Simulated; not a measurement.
# BiPt3: single points about a listed cell, part 2 of 2

Aim: see how energy, forces, stress and gap of BiPt3 answer to further strains and shifts, swapped elements, distortions that keep the symmetry. Nothing is relaxed unless a step says so.

DFT PBEsol, scalar-relativistic, plane waves, PAW. The steps go on from the part before.

### 8 A distortion that keeps the symmetry

The change: strain xx, yy, zz, yz, xz, xy = +1.5, +1.5, -1.5, +0.0, +0.0, +0.0 %.

The input, input.yaml:

```yaml
crystal:
  lattice:
    - [-2.0762774501, 2.0762774501, 4.2988571831]
    - [2.0762774501, -2.0762774501, 4.2988571831]
    - [2.0762774501, 2.0762774501, -4.2988571831]
  atoms:
    - { symbol: Bi, position: [0.0, 0.0, 0.0] }
    - { symbol: Pt, position: [0.75, 0.25, 0.5] }
    - { symbol: Pt, position: [0.25, 0.75, 0.5] }
    - { symbol: Pt, position: [0.5, 0.5, 0.0] }
basis:
  ecutwfc: 420
kpoints:
  mp_grid: { grid: [14, 14, 14] }
hamiltonian:
  xc: pbesol
scf:
  occupations: { method: gaussian, width: 0.1 }
output:
  forces: true
  stress: true
  eigenvalues: true
```

Command:

```bash
dft run input.yaml --threads 1 --pin off --max-ram 1331MiB --backend cpu --events-out ev --progress --plain --runs-dir out
```

The program printed:

```text
Warning: RAYON_NUM_THREADS=1 ignored (pool sized by the plan → 1); use --threads N
Engine: dft, x86_64-unknown-linux-gnu
Pseudopotentials: kind: paw
Pseudopotential: Bi, paw, valence charge 15, recommended cutoff 420 eV (normal), Bi.paw
Pseudopotential: Pt, paw, valence charge 18, recommended cutoff 420 eV (normal), Pt.paw
Functional definition: PBEsol
  exchange = pbesol_x
  correlation = pbesol_c
Crystal: 4 atoms, lattice volume = 74.128 Å³
Basis set: ecut = 420 eV, 1427 PW (Γ), exchange–correlation on 72×72×72 points (8 copies of the dense FFT grid, shifted against one another)
Bands: 42, of which v1, the nominal top of the filled ones, is band 35 counted from 1 (34 counted from 0)
Symmetry: 16 space group operations
Space group: I4/mmm (ITA 139), of the structure as read, at distance tolerance 4.2e-5 Å
k-points: 244 of 2744
Non-local potential: Bi, projectors of the file, l = 0: 2, l = 1: 2, l = 2: 2, l = 3: 2
Non-local potential: Pt, projectors of the file, l = 0: 3, l = 1: 2, l = 2: 2, l = 3: 1
PAW form: soft (Blöchl's): semilocal exchange-correlation on the pseudo side does not see the compensation charge
PAW frozen core: Bi, regenerated for the run's functional, and the local potential with it (the file was generated under x = pbe(κ = 0.804, μ = 0.2195149727645171), c = pbe(β = 0.06672455060314922))
PAW frozen core: Pt, regenerated for the run's functional, and the local potential with it (the file was generated under x = pbe(κ = 0.804, μ = 0.2195149727645171), c = pbe(β = 0.06672455060314922))
PAW one-centre angular grid: Bi, 590 points (default); XC on 64 Gauss nodes
PAW one-centre angular grid: Pt, 590 points (default); XC on 64 Gauss nodes
Initial density: superposition of atomic densities (neutral atoms: chi_scale 0, normalization atom), corrected by the library's trained network
Initial wavefunctions: pseudopotential atomic-orbital guess
Functional: x = pbesol(κ = 0.804, μ = 0.12345679012345678), c = pbesol(β = 0.046)
SCF iter   1: F=—  HF=-49393.207790 eV  |F-HF|=—  |Δ(HF+E_count)|=         —  Δρ=8.93e-3  dr2=7.40e-2  ethr=1.77e-3  ⟨swp⟩=6.0  Hψ=38171  notcnv=0  defer=59
preconditioner: auto → Kerker (q_TF=auto, 2.696 Å⁻¹)  [metal: Δε(μ)=0.004 eV  Ē_g=12.415 eV  σ=0.100 eV  W_gap=0.02  n_scr=30 (ndim 8)  ℏωp=28.9 eV  f_vac=0.000  D(μ)=2.23/eV (n_scr^D=14)]
SCF iter   2: F=—  HF=-49393.200353 eV  |F-HF|=—  |Δ(HF+E_count)|=   7.44e-3  Δρ=4.27e-3  dr2=1.99e-2  ethr=1.07e-4  ⟨swp⟩=1.0  Hψ=12200  notcnv=0  defer=74
SCF iter   3: F=—  HF=-49393.197532 eV  |F-HF|=—  |Δ(HF+E_count)|=   2.82e-3  Δρ=7.15e-4  dr2=6.34e-4  ethr=2.88e-5  ⟨swp⟩=1.5  Hψ=10606  notcnv=0  defer=74
SCF iter   4: F=—  HF=-49393.197396 eV  |F-HF|=—  |Δ(HF+E_count)|=   1.37e-4  Δρ=1.58e-4  dr2=4.35e-5  ethr=9.18e-7  ⟨swp⟩=2.3  Hψ=14681  notcnv=0  defer=74
SCF iter   5: F=—  HF=-49393.197387 eV  |F-HF|=—  |Δ(HF+E_count)|=   8.26e-6  Δρ=3.82e-5  dr2=1.60e-6  ethr=6.31e-8  ⟨swp⟩=2.2  Hψ=12902  notcnv=0  defer=74
SCF iter   6: F=—  HF=-49393.197387 eV  |F-HF|=—  |Δ(HF+E_count)|=   4.18e-7  Δρ=1.19e-5  dr2=1.45e-7  ethr=2.32e-9  ⟨swp⟩=2.3  Hψ=14309  notcnv=0  defer=74
SCF iter   7: F=-49393.197387 eV  HF=-49393.197387 eV  |F-HF|=4.21e-9  |Δ(HF+E_count)|=   3.15e-8  Δρ=3.39e-6  dr2=8.66e-9  ethr=1.45e-10  ⟨swp⟩=8.5  Hψ=41551  notcnv=0
SCF 1 converged in 7 iterations: F = -49393.197387 eV  dr2 = 8.66e-9
SCF converged after 7 iterations
Free energy (F): -49393.197387 eV
Harris-Foulkes:  -49393.197387 eV  (|F-HF|=4.21e-9)
Internal energy: -49393.186078 eV  (E = F + TS)
E sigma→0 (E₀):  -49393.191733 eV
Entropy (-TS):   -0.011308 eV (-2.827 meV/atom)
Fermi energy:    18.645314 eV
--- Per-component energies (eV) ---
  E_band       = -575.605680
  E_kinetic    = 2215.986939
  E_local      = -6279.138510  (includes V_loc(G=0)·N_el)
  E_nonlocal   = 1177.461239
  E_hartree    = 2261.391647
  E_xc         = -928.939499
  E_vxc        = -1048.281386  (∫ρ·V_xc dr)
  E_paw        = -38461.507591  (= ΣΔE_a)
  E_vpaw       = -1164.418296  (= ΣTr[D̂ρ^β])
  E_aug_tail   = 0.000071  (compensation charges beyond the density's cutoff)
  E_ewald      = -9379.391070
  E_core_change = 0.950696  (= ΣΔE_core)
  E_smearing   = -0.011308  (= −TS)
  E_closure    = -0.000000  (closes the sum)
  Σ components = -49393.197387   (vs F -49393.197387, Δ=0.00e0)
--- Forces (eV/Å), atoms counted from 1 ---
  atom   1  Bi    -0.00000000     0.00000000     0.00000000
  atom   2  Pt     0.00000000     0.00000000     0.00000000
  atom   3  Pt     0.00000000    -0.00000000     0.00000000
  atom   4  Pt     0.00000000     0.00000000     0.00000000
  max |Σ_I F_I| component: 7.57e-29 eV/Å
--- Stress (GPa, compression-positive) ---
       -9.894242       0.000000       0.000000
        0.000000      -9.894242      -0.000000
        0.000000       0.000000      -9.196646
  P = ⅓ Tr σ = -9.6617 GPa (-96.617 kbar)
--- Band table (eV; the first three rows and the last of 244) ---
  k-point 0: bands = ["-79.1298", "-79.1204", "-78.8656", "-33.3921", "-33.3921", "-33.3311", "-33.2902", "-33.2764", "-33.2764", "-33.1038", "-33.1038", "-33.0208", "-4.0585", "-4.0577", "-4.0388", "-4.0331", "-4.0331", "5.9957", "13.2542", "13.6466", "14.2174", "14.2621", "14.2621", "15.5371", "15.6755", "15.6755", "16.5387", "16.7166", "16.8509", "17.4166", "17.6862", "17.6862", "18.0313", "18.1484", "18.9986", "21.0924", "21.0924", "23.0621", "24.0211", "24.1486", "24.1486", "25.8357"]
  k-point 1: bands = ["-79.1296", "-79.1206", "-78.8656", "-33.3932", "-33.3857", "-33.3295", "-33.2920", "-33.2826", "-33.2754", "-33.1042", "-33.1031", "-33.0212", "-4.0569", "-4.0562", "-4.0373", "-4.0338", "-4.0331", "6.0743", "13.2804", "13.7048", "13.9350", "14.2983", "14.3553", "15.5454", "15.5928", "15.6622", "16.6757", "16.7186", "16.7542", "16.8697", "17.6197", "17.9405", "18.0074", "18.4784", "18.8531", "20.9731", "21.5919", "22.9369", "23.0475", "23.5413", "25.6473", "25.7949"]
  k-point 2: bands = ["-79.1289", "-79.1212", "-78.8656", "-33.3964", "-33.3677", "-33.3253", "-33.3003", "-33.2964", "-33.2731", "-33.1054", "-33.1013", "-33.0223", "-4.0558", "-4.0498", "-4.0359", "-4.0333", "-4.0333", "6.2971", "12.9965", "13.8172", "13.8690", "14.3993", "14.5121", "15.3579", "15.5817", "15.6323", "16.1156", "16.6884", "16.8924", "16.9591", "17.3555", "17.7058", "17.7878", "18.5949", "19.5118", "20.5936", "22.2724", "22.4144", "22.5365", "23.0993", "25.9898", "25.9999"]
  k-point 243: bands = ["-79.1297", "-79.1204", "-78.8657", "-33.3974", "-33.3974", "-33.3146", "-33.2893", "-33.2723", "-33.2723", "-33.1023", "-33.1023", "-33.0391", "-4.0661", "-4.0566", "-4.0382", "-4.0370", "-4.0370", "6.7626", "11.3230", "13.6056", "14.2506", "14.3941", "14.3941", "14.4333", "15.7372", "16.3368", "16.4840", "16.4840", "17.2477", "17.8051", "17.8051", "17.9910", "18.2508", "18.2508", "18.4163", "18.9968", "20.1269", "24.0518", "24.3219", "26.1057", "26.1058", "27.5964"]
```

Run time: 64 s. Hardware: 1 thread of an x86-64 CPU, shared host.

The SCF converged, but the job hit its time limit in the analysis after it, so its record is incomplete and it isn't used below.

### 9 All points side by side

The summary covers parts 1 to 2.

```
step                                               case  energy (meV/atom)  pressure (GPa)  largest force (eV/Å)  gap on the mesh (eV)
   2                    a change within the space group               +0.0            16.6                  0.00                  0.00
   3               a distortion that keeps the symmetry             +109.1           -18.2                  0.00                  0.00
   5        one element swapped, cell strained: Pt → Ir                n/a           -14.0                  0.00                  0.00
   7  substitution of an element, cell strained: Bi → P                n/a             0.1                  0.00                  0.00
   8               a distortion that keeps the symmetry            timeout
```

Energies are counted from step 2, with the smearing taken to zero. Other atoms or functionals have another zero of energy (n/a). A gap of 0.00 means none on the mesh at this level.

In words: The distorted cells of the listed formula and level show no gap on the mesh. Spin-orbit coupling is left out for Bi, Ir, Pt.
